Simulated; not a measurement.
# LuPd: response to strain

Aim: deform LuPd (equal xx and yy strain of +2 %) and compute stress, forces and field gradients with LAPW, PAW and all-electron datasets made for the crystal.

Program: an electronic-structure code. Level of theory: DFT PBEsol, scalar-relativistic. These are calculated values, not measurements.

## Step 1: Starting point

It takes space group Pm-3m (No. 221, cubic). The conventional cell has a = 3.415 Å, b = 3.415 Å, c = 3.415 Å, α = 90.00°, β = 90.00°, γ = 90.00°. Lu (site symmetry m-3m) is surrounded by 8 Pd at 2.96 Å. Pd (site symmetry m-3m) is surrounded by 8 Lu at 2.96 Å.

As a file:

```
Lu Pd
1.0
     3.41500    0.00000    0.00000
     0.00000    3.41500    0.00000
     0.00000    0.00000    3.41500
Lu Pd
1 1
Direct
  0.00000 0.00000 0.00000
  0.50000 0.50000 0.50000
```

Atoms are numbered in the order of the input: Lu1, Pd2.

## Step 2: The deformed structure

Space group Pm-3m before, P4/mmm after.

## Step 3: All-electron LAPW

Input file input.yaml:

```yaml
crystal:
  lattice:
    - [3.4833, 0.0, 0.0]
    - [0.0, 3.4833, 0.0]
    - [0.0, 0.0, 3.415]
  atoms:
    - { symbol: Lu, position: [0.0, 0.0, 0.0] }
    - { symbol: Pd, position: [0.5, 0.5, 0.5] }
kpoints:
  mp_grid: { grid: [10, 10, 10] }
  band_path:
    path:
      - [0.0, 0.0, 0.0]
      - [0.0, 0.5, 0.0]
      - [0.5, 0.5, 0.0]
      - [0.0, 0.0, 0.0]
      - [0.0, 0.0, 0.5]
      - [0.0, 0.5, 0.5]
      - [0.5, 0.5, 0.5]
      - [0.0, 0.0, 0.5]
      - [0.0, 0.5, 0.0]
    npoints: 5
scf:
  occupations: { method: fermi_dirac, width: 0.05 }
hamiltonian:
  xc: pbesol
  pseudopotentials: { kind: all_electron, lapw: { basis_error: 0.0005 } }
output:
  forces: true
  stress: true
  eigenvalues: true
```

Launch:

```sh
dft run input.yaml --threads 1 --pin off --max-ram 3072MiB --backend cpu --events-out ev --progress --plain --runs-dir out
```

Log (excerpt; [...] marks lines left out):

```text
LAPW: plane waves up to 8.094 Å⁻¹, error target 5.0e-4 eV per atom; small_component_spin mean_spin; Pd in spheres of 1.463 Å, 28 of its electrons in bands, Dirac shells []; Lu in spheres of 1.534 Å, 35 of its electrons in bands, Dirac shells []
[...]
Pseudopotentials: kind: all_electron
Pseudopotential: Lu, LAPW, valence charge 35, Koelling and Harmon's equation, gaussian nucleus
Pseudopotential: Pd, LAPW, valence charge 28, Koelling and Harmon's equation, gaussian nucleus
Functional definition: PBEsol
[...]
Crystal: 2 atoms, lattice volume = 41.435 Å³
Basis set: ecut = 249.59853091528078 eV, 373 PW (Γ), exchange–correlation at level 2
Bands: 38, of which v1, the nominal top of the filled ones, is band 32 counted from 1 (31 counted from 0)
Symmetry: 16 space group operations
Space group: P4/mmm (ITA 123), of the structure as read, at distance tolerance 3.5e-5 Å
k-points: 126 of 1000
[...]
SCF iter   1: F=—  HF=-533367.412158 eV  |F-HF|=—  |Δ(HF+E_count)|=         —  Δρ=8.20e-2  dr2=4.72e0  ethr=7.48e-3  ⟨swp⟩=2.0  Hψ=28232  notcnv=0
[...]
the basis was enlarged: its passes take 362.3 KiB over the memory plan, 1 of 1 planned eigensolver slots
[...]
SCF iter  13: F=-533364.387707 eV  HF=-533364.387707 eV  |F-HF|=5.69e-8  |Δ(HF+E_count)|=   2.17e-7  Δρ=5.11e-6  dr2=1.45e-8  ethr=3.28e-10  ⟨swp⟩=2.0  Hψ=14237  notcnv=0
[...]
NSCF: frozen V_eff on 41 k-points
SCF converged after 13 iterations
Free energy (F): -533364.387707 eV
[...]
E sigma→0 (E₀):  -533364.380590 eV
Entropy (-TS):   -0.014234 eV (-7.117 meV/atom)
Fermi energy:    18.479522 eV
[...]
--- Forces (eV/Å), atoms counted from 1 ---
  atom   1  Lu    -0.00000000     0.00000000     0.00000000
  atom   2  Pd    -0.00000000     0.00000000     0.00000000
[...]
--- Stress (GPa, compression-positive) ---
       -6.133733      -0.000000      -0.000000
       -0.000000      -6.133733      -0.000000
       -0.000000      -0.000000      -5.359454
  P = ⅓ Tr σ = -5.8756 GPa (-58.756 kbar)
--- Band table (eV; the first three rows and the last of 126) ---
[...]
```

It took 47 s on 1 thread of Intel Xeon Platinum 8488C (Sapphire Rapids), shared host; peak memory 0.71 GiB.

Read from it: pressure -5.88 GPa; no gap.

## Step 4: Frozen-core PAW

Input file input.yaml:

```yaml
crystal:
  lattice:
    - [3.4833, 0.0, 0.0]
    - [0.0, 3.4833, 0.0]
    - [0.0, 0.0, 3.415]
  atoms:
    - { symbol: Lu, position: [0.0, 0.0, 0.0] }
    - { symbol: Pd, position: [0.5, 0.5, 0.5] }
kpoints:
  mp_grid: { grid: [10, 10, 10] }
scf:
  occupations: { method: fermi_dirac, width: 0.05 }
hamiltonian:
  xc: pbesol
  pseudopotentials: { kind: paw }
output:
  forces: true
  stress: true
  eigenvalues: true
  efg: { contact_densities: true }
  write_density: true
  write_potential: true
  elf: true
  volumetric_format: npy
```

Launch:

```sh
dft run input.yaml --threads 1 --pin off --max-ram 3072MiB --backend cpu --events-out ev --progress --plain --runs-dir out
```

Log (excerpt; [...] marks lines left out):

```text
Pd, Lu: output.efg is read without spin–orbit coupling, which moves field gradients at and beside such atoms by some per cent and up to a factor of two; PAW files take it under magnetization.noncollinear and magnetization.spin_orbit
[...]
Pseudopotentials: kind: paw
Pseudopotential: Lu, paw, valence charge 25, recommended cutoff 420 eV (normal)
Pseudopotential: Pd, paw, valence charge 18, recommended cutoff 420 eV (normal)
[... 1 set-up line as earlier in the session ...]
[...]
Crystal: 2 atoms, lattice volume = 41.435 Å³
Basis set: ecut = 420 eV, 791 PW (Γ), exchange–correlation on 48×48×48 points (8 copies of the dense FFT grid, shifted against one another)
Bands: 26, of which v1, the nominal top of the filled ones, is band 22 counted from 1 (21 counted from 0)
[... 2 set-up lines as earlier in the session ...]
k-points: 126 of 1000
[...]
Free energy (F): -21519.888031 eV
[...]
E sigma→0 (E₀):  -21519.880912 eV
Entropy (-TS):   -0.014238 eV (-7.119 meV/atom)
Fermi energy:    16.980183 eV
[...]
--- Forces (eV/Å), atoms counted from 1 ---
  atom   1  Lu     0.00000000     0.00000000     0.00000000
  atom   2  Pd     0.00000000    -0.00000000    -0.00000000
[...]
--- Stress (GPa, compression-positive) ---
       -6.133750      -0.000000      -0.000000
       -0.000000      -6.133750      -0.000000
       -0.000000      -0.000000      -5.359634
  P = ⅓ Tr σ = -5.8757 GPa (-58.757 kbar)
--- PAW observables at the nuclei: V_zz in 10²¹ V/m², potentials from the cell's mean, atoms counted from 1 ---
  atom   1  Lu V_zz =    +1.151611   η = 0.0000   by run symmetry: allowed
            electrostatic potential = -13872.712815 V   contact ρ = 6956093.667311 e/Å³
  atom   2  Pd V_zz =    +0.411906   η = 0.0000   by run symmetry: allowed
            electrostatic potential = -7251.952403 V   contact ρ = 864380.705242 e/Å³
--- Band table (eV; the first three rows and the last of 126) ---
[... band rows left out ...]
[...]
```

It took 9.2 s on 1 thread of Intel Xeon Platinum 8488C (Sapphire Rapids), shared host; peak memory 0.52 GiB.

This run gives: pressure -5.88 GPa; no gap; Vzz Lu1 1.15 (η = 0.00), Pd2 0.41 (η = 0.00) (10²¹ V/m²).

Density in a lattice plane of the grid's cell (edges 3.48 and 3.42 Å, at 0.000 of the third edge), which holds Lu.

Values in e/Å³, 12 rows by 12 columns:
```
29.11 18.02  5.02  1.07  0.21  0.12  0.10  0.12  0.21  1.07  5.02 18.02
 7.89  5.26  1.79  0.51  0.17  0.12  0.11  0.12  0.17  0.51  1.79  5.26
 1.61  1.17  0.53  0.24  0.15  0.13  0.13  0.13  0.15  0.24  0.53  1.17
 0.26  0.23  0.18  0.15  0.14  0.14  0.14  0.14  0.14  0.15  0.18  0.23
 0.12  0.12  0.13  0.13  0.14  0.14  0.15  0.14  0.14  0.13  0.13  0.12
 0.10  0.11  0.12  0.13  0.14  0.15  0.15  0.15  0.14  0.13  0.12  0.11
 0.12  0.12  0.13  0.13  0.14  0.14  0.15  0.14  0.14  0.13  0.13  0.12
 0.26  0.23  0.18  0.15  0.14  0.14  0.14  0.14  0.14  0.15  0.18  0.23
 1.61  1.17  0.53  0.24  0.15  0.13  0.13  0.13  0.15  0.24  0.53  1.17
 7.89  5.26  1.79  0.51  0.17  0.12  0.11  0.12  0.17  0.51  1.79  5.26
29.11 18.02  5.02  1.07  0.21  0.12  0.10  0.12  0.21  1.07  5.02 18.02
47.47 28.62  7.40  1.46  0.24  0.12  0.10  0.12  0.24  1.46  7.40 28.62
```
Columns run along the first of these edges and rows up along the second, over one cell in 12 and 12 even steps from the bottom left corner. Atoms in the plane (fractional): Lu at (0.00, 0.00).

ELF in the same plane.

Values, 12 rows by 12 columns:
```
0.84 0.86 0.81 0.44 0.08 0.10 0.16 0.10 0.08 0.44 0.81 0.86
0.85 0.82 0.65 0.25 0.08 0.16 0.24 0.16 0.08 0.25 0.65 0.82
0.54 0.46 0.26 0.12 0.14 0.26 0.32 0.26 0.14 0.12 0.26 0.46
0.11 0.09 0.09 0.14 0.26 0.32 0.34 0.32 0.26 0.14 0.09 0.09
0.07 0.09 0.16 0.26 0.33 0.32 0.32 0.32 0.33 0.26 0.16 0.09
0.12 0.15 0.24 0.33 0.35 0.32 0.30 0.32 0.35 0.33 0.24 0.15
0.07 0.09 0.16 0.26 0.33 0.32 0.32 0.32 0.33 0.26 0.16 0.09
0.11 0.09 0.09 0.14 0.26 0.32 0.34 0.32 0.26 0.14 0.09 0.09
0.54 0.46 0.26 0.12 0.14 0.26 0.32 0.26 0.14 0.12 0.26 0.46
0.85 0.82 0.65 0.25 0.08 0.16 0.24 0.16 0.08 0.25 0.65 0.82
0.84 0.86 0.81 0.44 0.08 0.10 0.16 0.10 0.08 0.44 0.81 0.86
0.79 0.85 0.85 0.51 0.09 0.07 0.12 0.07 0.09 0.51 0.85 0.85
```
Columns run along the first of these edges and rows up along the second, over one cell in 12 and 12 even steps from the bottom left corner. Atoms in the plane (fractional): Lu at (0.00, 0.00).

Both are smooth fields of the valence electrons: close to the nuclei they are not physical.

## Step 5: Datasets made for this crystal

input.yaml: that of step 4 with these lines changed.

```diff
@@ -14,3 +14,3 @@
   xc: pbesol
-  pseudopotentials: { kind: paw }
+  pseudopotentials: { kind: all_electron, datasets: crystal }
 output:
@@ -20,5 +20 @@
   efg: { contact_densities: true }
-  write_density: true
-  write_potential: true
-  elf: true
-  volumetric_format: npy
```

Launch:

```sh
dft run input.yaml --threads 1 --pin off --max-ram 3072MiB --backend cpu --events-out ev --progress --plain --runs-dir out
```

Log (excerpt; [...] marks lines left out):

```text
[...]
band count auto-derived: 28 (N_el = 43.0; filled up to band 22; 26 by the electrons, moments and atoms)
Pd, Lu: output.efg is read without spin–orbit coupling, which moves field gradients at and beside such atoms by some per cent and up to a factor of two; PAW files take it under magnetization.noncollinear and magnetization.spin_orbit
[...]
[... 1 set-up line as earlier in the session ...]
Pseudopotential: Lu, paw, valence charge 25, recommended cutoff 340 eV (normal), Koelling and Harmon's equation, gaussian nucleus
Pseudopotential: Pd, paw, valence charge 18, recommended cutoff 340 eV (normal), Koelling and Harmon's equation, gaussian nucleus
[... 1 set-up line as earlier in the session ...]
[...]
Crystal: 2 atoms, lattice volume = 41.435 Å³
Basis set: ecut = 340 eV, 611 PW (Γ), exchange–correlation on 48×48×48 points (8 copies of the dense FFT grid, shifted against one another)
[...]
Fermi energy:    18.479487 eV
[...]
  The terms above E_closure are by the made datasets' own strengths, without shells solved beside the bands.
--- Forces (eV/Å), atoms counted from 1 ---
  atom   1  Lu     0.00000000     0.00000000     0.00000000
  atom   2  Pd    -0.00000000     0.00000000     0.00000000
[...]
--- Stress (GPa, compression-positive) ---
       -6.133373      -0.000000      -0.000000
       -0.000000      -6.133373      -0.000000
       -0.000000      -0.000000      -5.359742
  P = ⅓ Tr σ = -5.8755 GPa (-58.755 kbar)
--- PAW observables at the nuclei: V_zz in 10²¹ V/m², potentials from the cell's mean, atoms counted from 1 ---
  atom   1  Lu V_zz =    +1.162536   η = 0.0000   by run symmetry: allowed
            electrostatic potential = -13870.033345 V   contact ρ = 6952972.778300 e/Å³
  atom   2  Pd V_zz =    +0.414068   η = 0.0000   by run symmetry: allowed
            electrostatic potential = -7250.168768 V   contact ρ = 864382.919982 e/Å³
--- Band table (eV; the first three rows and the last of 126) ---
[... band rows left out ...]
[...]
```

It took 26 s on 1 thread of Intel Xeon Platinum 8488C (Sapphire Rapids), shared host; peak memory 0.83 GiB.

Read from it: pressure -5.88 GPa; no gap; Vzz Lu1 1.16 (η = 0.00), Pd2 0.41 (η = 0.00) (10²¹ V/m²).

## Step 6: Side by side

Stress (GPa, compression positive):

```csv
method,xx,yy,zz,yz,xz,xy
LAPW,-6.13,-6.13,-5.36,0.00,0.00,0.00
PAW,-6.13,-6.13,-5.36,0.00,0.00,0.00
crystal datasets,-6.13,-6.13,-5.36,0.00,0.00,0.00
```

| method | pressure (GPa) | Vzz Lu1 (10²¹ V/m²) | Vzz Pd2 (10²¹ V/m²) | SCF cycles, all passes |
| --- | --- | --- | --- | --- |
| LAPW | -5.88 | – | – | 13 |
| PAW | -5.88 | 1.15 | 0.41 | 8 |
| crystal datasets | -5.88 | 1.16 | 0.41 | 12 |

## Step 7: What came out

```
                                 quantity                                              value
                                 pressure  LAPW -5.88, PAW -5.88, crystal datasets -5.88 GPa
largest shear or deviatoric stress (LAPW)                                           0.52 GPa
```

The largest part of the stress beyond the pressure is 0.52 GPa in size, in the zz component; the atoms are carried along and not relaxed. No run of the undeformed cell stands beside it, so the pressure holds what the given cell had before the change. PAW: stress within 0.01 GPa of LAPW. Crystal datasets: stress within 0.01 GPa of LAPW. Spin-orbit coupling is left out, though the cell holds Lu; in elements this heavy it can shift bands and gaps by tenths of an eV.
